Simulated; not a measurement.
CoMo under changes of volume

One of the cells (13.157 Å³/atom); the others are scaled copies at fixed shape and fractional positions:

```
Mo Co
1.0
     2.69493    0.00000    0.00000
    -1.34746    2.33388    0.00000
     0.00000    0.00000    4.18362
Mo Co
1 1
Cartesian
  0.0000 1.5559 0.0000
  1.3475 0.7780 2.0918
```

The cell comes from a database or a generator and needn't be the stable form of this composition.

| Quantity | Value |
| --- | --- |
| Program | unnamed code |
| Functional | PBE |
| Potentials or basis | all-electron LAPW, scalar-relativistic |
| Cutoff | 297 eV (chosen from the basis error) |
| Basis error allowed | 0.0005 eV/atom |
| k mesh | 11 × 11 × 7 |
| Occupations | fermi-dirac, width 0.05 eV |
| Spin | collinear spin, ferromagnetic start |
| Starting moments | [1.0, 2.0] μB |

| volume (Å³/atom) | energy over the lowest point (meV/atom) | pressure (GPa) | moment (μB per cell) |
| --- | --- | --- | --- |
| 12.367 | 50.78 | 19.0 | 0.30 |
| 12.630 | 24.37 | 12.9 | 0.45 |
| 12.894 | ? | ? | ? |
| 13.157 | 0.00 | 2.0 | 0.55 |
| 13.420 | 0.45 | -2.6 | 0.58 |
| 13.683 | 8.24 | -6.8 | 0.60 |
| 13.946 | 22.61 | -10.6 | 0.61 |

**Question.** What does the run at 12.894 Å³/atom give?

**Answer.** Energy over the lowest point 7.70 meV/atom; pressure 7.2 GPa; moment 0.51 μB per cell.

Worked out: A Birch-Murnaghan fit of order 3 (a polynomial in V^(-2/3)) to the other rows has its minimum at 13.27 Å³/atom with B0 = V·E''(V) = 238 GPa and B' = 3.9 at fixed shape and positions, which overstates the stiffness. It gives 7.69 meV/atom at 12.894 Å³/atom, against the run's 7.70, and -dE/dV = 7.3 GPa, against 7.2. A parabola through the other rows of the moment, of slope 0.258 μB per Å³/atom there, gives 0.50 μB, against the run's 0.51.

Energies are extrapolated to zero smearing.

Caveats: the starting moments weren't kept (some runs).

The runs don't all hold the same shells in valence.

Timing: 7 timed runs behind this (PBE single point; inputs of 2 atoms) took 41 to 74 s of wall time each (median 58 s), on 2 threads of Intel Xeon at 2.7 GHz. Launch command: `dft run input.yaml --threads 2 --pin off --max-ram 6144MiB --backend cpu --events-out ev --progress --plain --runs-dir out`. The hosts were shared, and the program was a development build.
